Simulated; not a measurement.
# C2H3Cl2Ga: single points with varied inputs

How do the results and run time of C2H3Cl2Ga respond when the settings are drawn wide?

Program: an electronic-structure code, Gaussian basis. Level of theory: the settings change from run to run. These are calculated values, not measurements.

## Step 1: The geometry

The structure was relaxed beforehand with PBE0-D4 in a triple-zeta def2 set.

SMILES `C=[CH][Ga]([Cl])[Cl]`, 8 atoms, charge 0, spin multiplicity 1.

Atoms are counted from 1 here; the program's logs count them from 0.

Bond lengths: C1–C2 1.330 Å, C1–H6 1.087 Å, C1–H7 1.086 Å, C2–Ga3 1.928 Å, C2–H8 1.086 Å, Ga3–Cl4 2.132 Å, Ga3–Cl5 2.137 Å. Angles: C2–C1–H6 121.8°, C2–C1–H7 122.1°, H6–C1–H7 116.1°, C1–C2–Ga3 120.4°, C1–C2–H8 119.9°, Ga3–C2–H8 119.6°, C2–Ga3–Cl4 124.2°, C2–Ga3–Cl5 120.4°, Cl4–Ga3–Cl5 115.4°.

Geometry (Å):

```mol
C2H3Cl2Ga
  3D, bonds by distance, orders not assigned

  8  7  0  0  0  0  0  0  0  0999 V2000
    0.7869    0.5351    1.1169 C   0  0
   -0.1333   -0.3186    0.6764 C   0  0
   -0.6263   -0.3477   -1.1872 Ga  0  0
   -2.0879   -1.6573   -2.0202 Cl  0  0
    0.3042    0.9863   -2.5733 Cl  0  0
    1.0811    0.5708    2.1631 H   0  0
    1.2875    1.2359    0.4547 H   0  0
   -0.6123   -1.0045    1.3695 H   0  0
  1  2  8  0
  2  3  8  0
  3  4  8  0
  3  5  8  0
  1  6  8  0
  1  7  8  0
  2  8  8  0
M  END
```

## Step 2: PBEsol/def2-TZVP

This run has unrestricted orbitals, a grid of angular degree 11, D3(BJ) with three-body dispersion.

File in.yaml:

```yaml
crystal:
  periodic: [false, false, false]
  atoms:
    - {symbol: C, position_ang: [0.786911, 0.535067, 1.116899]}
    - {symbol: C, position_ang: [-0.133252, -0.318561, 0.676416]}
    - {symbol: Ga, position_ang: [-0.626258, -0.347728, -1.187178]}
    - {symbol: Cl, position_ang: [-2.087914, -1.657252, -2.020156]}
    - {symbol: Cl, position_ang: [0.304160, 0.986292, -2.573261]}
    - {symbol: H, position_ang: [1.081115, 0.570826, 2.163085]}
    - {symbol: H, position_ang: [1.287513, 1.235856, 0.454697]}
    - {symbol: H, position_ang: [-0.612285, -1.004500, 1.369497]}
basis:
  gaussian: {orbitals: def2-TZVP, final_grid: {core_spheres: 5, valence_spheres: 4, degree: 11}}
magnetization: {spin_polarized: true, initial_magnetization: 0}
hamiltonian: {xc: {name: PBEsol}, dispersion: d3bjatm}
output: {forces: true}
```

Started as:

```sh
> dft run in.yaml --threads 4 --pin off --events-out ev --progress --plain --max-ram 10444MiB
```

The program printed:

```text
Functional definition: PBEsol
  name "PBEsol"
  cite "Perdew et al., Phys. Rev. Lett. 100, 136406 (2008) doi:10.1103/PhysRevLett.100.136406"
  cite "Perdew, Burke & Ernzerhof, Phys. Rev. Lett. 77, 3865 (1996) doi:10.1103/PhysRevLett.77.3865"
  parent pbesol
  exchange = pbesol_x
  correlation = pbesol_c
1372 factors; their error is unknown
mean field evaluation 1: about -79432.5394 eV, gradient 5.2e1 eV
mean field evaluation 2: about -79382.2236 eV, gradient 1.0e2 eV
mean field evaluation 4: about -79443.1952 eV, gradient 1.0e1 eV
mean field evaluation 8: about -79443.6637 eV, gradient 8.6e-2 eV
mean field evaluation 16: about -79443.6108 eV, gradient 1.1e-3 eV
mean field -79443.61080258 eV, -2919.4988481813 hartree, gradient 2.1e-5 eV, S^2 0.000000; 0 other end points of the search recorded, 0 dependent functions left out
the calculation of the forces begins
reference -79443.61083512 eV, -2919.4988493771 hartree; 40, 40 occupied and 162, 162 virtual orbitals, 1372 factors
Total energy: -79443.70647990 eV, -2919.5023642582 hartree
Atom 0 at     0.786911     0.535067     1.116899 Å, force     0.109184     0.110265     0.010503 eV/Å
Atom 1 at    -0.133252    -0.318561     0.676416 Å, force    -0.203722    -0.109195    -0.400124 eV/Å
Atom 2 at    -0.626258    -0.347728    -1.187178 Å, force     0.003520     0.022802    -0.068672 eV/Å
Atom 3 at    -2.087914    -1.657252    -2.020156 Å, force     0.014006     0.003202     0.049724 eV/Å
Atom 4 at     0.304160     0.986292    -2.573261 Å, force     0.030269     0.024867     0.014568 eV/Å
Atom 5 at     1.081115     0.570826     2.163085 Å, force     0.080409    -0.018507     0.391984 eV/Å
Atom 6 at     1.287513     1.235856     0.454697 Å, force     0.073511     0.149892    -0.259703 eV/Å
Atom 7 at    -0.612285    -1.004500     1.369497 Å, force    -0.107178    -0.183326     0.261720 eV/Å
Dipole moment:     0.180416     0.040229     0.569909 e Å
```

It took 1.1 s on 4 threads of Intel Xeon 6975P-C, shared host.

Largest force 0.462 eV/Å, dipole 2.88 D, ⟨S²⟩ 0.000.

## Step 3: wPBEh/def2-mTZVP

This run has atoms shaken by 0.08 Å, high accuracy.

File in.yaml:

```yaml
crystal:
  periodic: [false, false, false]
  atoms:
    - {symbol: C, position_ang: [0.935925, 0.609116, 1.063028]}
    - {symbol: C, position_ang: [0.024404, -0.297948, 0.790677]}
    - {symbol: Ga, position_ang: [-0.679746, -0.395293, -1.154140]}
    - {symbol: Cl, position_ang: [-1.961180, -1.595090, -1.971895]}
    - {symbol: Cl, position_ang: [0.387182, 0.919261, -2.671211]}
    - {symbol: H, position_ang: [1.067779, 0.442208, 2.333946]}
    - {symbol: H, position_ang: [1.368964, 1.248153, 0.562628]}
    - {symbol: H, position_ang: [-0.575625, -0.922566, 1.267802]}
basis:
  gaussian: {orbitals: def2-mTZVP}
hamiltonian: {xc: {name: wPBEh}}
accuracy: high
```

Same command.

The program printed (excerpt; [...] marks lines left out):

```text
Functional definition: wPBEh
  name "wPBEh"
  cite "Heyd, Scuseria & Ernzerhof, J. Chem. Phys. 118, 8207 (2003) doi:10.1063/1.1564060"
  cite "Krukau, Vydrov, Izmaylov & Scuseria, J. Chem. Phys. 125, 224106 (2006) doi:10.1063/1.2404663"
  cite "Heyd & Scuseria, J. Chem. Phys. 120, 7274 (2004) doi:10.1063/1.1668634"
  cite "Ernzerhof & Perdew, J. Chem. Phys. 109, 3313 (1998) doi:10.1063/1.476928"
  cite "Perdew, Burke & Ernzerhof, Phys. Rev. Lett. 77, 3865 (1996) doi:10.1103/PhysRevLett.77.3865"
  parent pbe
[...]
2456 factors; integrals over basis functions are off by at most 3.2e-8 eV
117 factors; integrals over basis functions are off by at most 2.1e-9 eV
[...]
mean field -79530.69537702 eV, -2922.6991472638 hartree, gradient 3.0e-8 eV, S^2 0.000000; 0 other end points of the search recorded, 0 dependent functions left out
reference -79530.69538068 eV, -2922.6991473985 hartree; 40, 40 occupied and 87, 87 virtual orbitals, 2456 factors
Total energy: -79530.69538068 eV, -2922.6991473985 hartree
```

Run time: 2.5 s. Hardware: 4 threads of Intel Xeon 6975P-C, shared host; peak memory 0.66 GiB.

## Step 4: r2SCAN50/ANO-RCC-VTZP

Options: charge -1, multiplicity 2, restricted open-shell orbitals, atoms shaken by 0.15 Å, D3(BJ) dispersion.

File in.yaml:

```yaml
crystal:
  periodic: [false, false, false]
  atoms:
    - {symbol: C, position_ang: [0.671672, 0.549553, 1.207312]}
    - {symbol: C, position_ang: [0.118569, -0.200560, 0.709684]}
    - {symbol: Ga, position_ang: [-0.451266, -0.460612, -1.038327]}
    - {symbol: Cl, position_ang: [-1.885393, -1.982127, -1.950051]}
    - {symbol: Cl, position_ang: [0.185303, 1.234113, -2.811002]}
    - {symbol: H, position_ang: [1.124471, 0.554409, 1.977197]}
    - {symbol: H, position_ang: [1.469736, 1.430618, 0.556744]}
    - {symbol: H, position_ang: [-0.629156, -1.008030, 1.479281]}
basis:
  gaussian: {orbitals: ANO-RCC-VTZP}
total_charge: -1
magnetization: {spin_polarized: false, initial_magnetization: 1}
hamiltonian: {xc: {name: r2SCAN50}, dispersion: d3bj}
output: {forces: true}
```

Launched as before.

The program printed (excerpt; [...] marks lines left out):

```text
Warning: the engine holds no damping parameters fitted to this dispersion correction and functional, so the run takes those fitted to r2scan50 beside the three-body term, which d3bj leaves out (hamiltonian.dispersion, under Limitations)
Functional definition: r2SCAN50
  name "r2SCAN50"
  cite "Bursch, Neugebauer, Ehlert & Grimme, J. Chem. Phys. 156, 134105 (2022) doi:10.1063/5.0086040"
  cite "Furness, Kaplan, Ning, Perdew & Sun, J. Phys. Chem. Lett. 11, 8208 (2020) doi:10.1021/acs.jpclett.0c02405"
  cite "Furness, Kaplan, Ning, Perdew & Sun, J. Phys. Chem. Lett. 11, 9248 (2020) doi:10.1021/acs.jpclett.0c03077"
  parent r2scan
[...]
1304 factors; integrals over basis functions are off by at most 8.3e-4 eV
[...]
mean field -80133.55119601 eV, -2944.8536899817 hartree, gradient 3.0e-5 eV, S^2 0.750000; 2 other end points of the search recorded, 0 dependent functions left out
[...]
reference -80133.55122114 eV, -2944.8536909051 hartree; 41, 40 occupied and 172, 173 virtual orbitals, 1304 factors
Total energy: -80133.63168755 eV, -2944.8566479911 hartree
Relativity: scalar
Atom 0 at     0.671672     0.549553     1.207312 Å, force    17.632069    25.118225     4.522796 eV/Å
Atom 1 at     0.118569    -0.200560     0.709684 Å, force   -22.902768   -24.333356   -11.747472 eV/Å
Atom 2 at    -0.451266    -0.460612    -1.038327 Å, force     1.861138    -1.199434    -3.841971 eV/Å
Atom 3 at    -1.885393    -1.982127    -1.950051 Å, force    -0.479852     0.558504     0.553192 eV/Å
Atom 4 at     0.185303     1.234113    -2.811002 Å, force    -0.680841    -0.323126     0.983035 eV/Å
Atom 5 at     1.124471     0.554409     1.977197 Å, force     4.627237     0.346554    10.606357 eV/Å
Atom 6 at     1.469736     1.430618     0.556744 Å, force    -2.636603    -1.991319     1.108429 eV/Å
Atom 7 at    -0.629156    -1.008030     1.479281 Å, force     2.579621     1.823951    -2.184366 eV/Å
Dipole moment:    -0.129251    -0.079690     1.029535 e Å
```

Wall time 20 s (4 threads of Intel Xeon 6975P-C, shared host); peak memory 1.1 GiB.

Largest force 35.421 eV/Å.

## Step 5: revPBE0/6-31G*

Set apart from the defaults: charge -1, multiplicity 2, atoms shaken by 0.15 Å, density fitting with cc-pVTZ-jkfit, D3(BJ) with three-body dispersion.

File in.yaml:

```yaml
crystal:
  periodic: [false, false, false]
  atoms:
    - {symbol: C, position_ang: [0.677620, 0.760653, 1.003502]}
    - {symbol: C, position_ang: [0.002581, -0.352253, 0.870879]}
    - {symbol: Ga, position_ang: [-0.715865, -0.497624, -1.056541]}
    - {symbol: Cl, position_ang: [-2.258611, -1.637735, -2.006373]}
    - {symbol: Cl, position_ang: [-0.002515, 0.947130, -2.469764]}
    - {symbol: H, position_ang: [1.277975, 0.586186, 2.124171]}
    - {symbol: H, position_ang: [0.977697, 1.215970, 0.295778]}
    - {symbol: H, position_ang: [-0.589086, -0.905357, 1.223920]}
basis:
  gaussian: {orbitals: "6-31G*", fitting: {mean_field: cc-pVTZ-jkfit}}
total_charge: -1
magnetization: {spin_polarized: true, initial_magnetization: 1}
hamiltonian: {xc: {name: revPBE0}, dispersion: d3bjatm}
output: {forces: true}
```

The command is unchanged.

The program printed (excerpt; [...] marks lines left out):

```text
Functional definition: revPBE0
  name "revPBE0"
  cite "Zhang & Yang, Phys. Rev. Lett. 80, 890 (1998) doi:10.1103/PhysRevLett.80.890"
  cite "Adamo & Barone, J. Chem. Phys. 110, 6158 (1999) doi:10.1063/1.478522"
  cite "Perdew, Burke & Ernzerhof, Phys. Rev. Lett. 77, 3865 (1996) doi:10.1103/PhysRevLett.77.3865"
[...]
697 factors; integrals over basis functions are off by at most 1.6e-1 eV
[...]
mean field -79527.93715981 eV, -2922.5977846510 hartree, gradient 5.5e-5 eV, S^2 0.766282; 2 other end points of the search recorded, 0 dependent functions left out
[...]
reference -79527.93720520 eV, -2922.5977863193 hartree; 41, 40 occupied and 68, 69 virtual orbitals, 697 factors
Total energy: -79528.37019097 eV, -2922.6136982528 hartree
Atom 0 at     0.677620     0.760653     1.003502 Å, force    -0.885813    -6.305875    14.498010 eV/Å
Atom 1 at     0.002581    -0.352253     0.870879 Å, force     3.964150     6.404489   -10.147282 eV/Å
Atom 2 at    -0.715865    -0.497624    -1.056541 Å, force     1.746752    -0.881595     2.154436 eV/Å
Atom 3 at    -2.258611    -1.637735    -2.006373 Å, force    -1.336102    -0.713169    -0.504244 eV/Å
Atom 4 at    -0.002515     0.947130    -2.469764 Å, force     0.410799     1.249642    -1.027215 eV/Å
Atom 5 at     1.277975     0.586186     2.124171 Å, force    -0.738824     1.825405    -2.820610 eV/Å
Atom 6 at     0.977697     1.215970     0.295778 Å, force     4.653360     6.824596    -9.212479 eV/Å
Atom 7 at    -0.589086    -0.905357     1.223920 Å, force    -7.814322    -8.403493     7.059383 eV/Å
Dipole moment:    -0.201718    -0.013270     0.111038 e Å
```

It took 1.8 s on 4 threads of Intel Xeon 6975P-C, shared host.

Largest force 15.835 eV/Å, ⟨S²⟩ 0.766.

(Continued in part 2 of 2.)
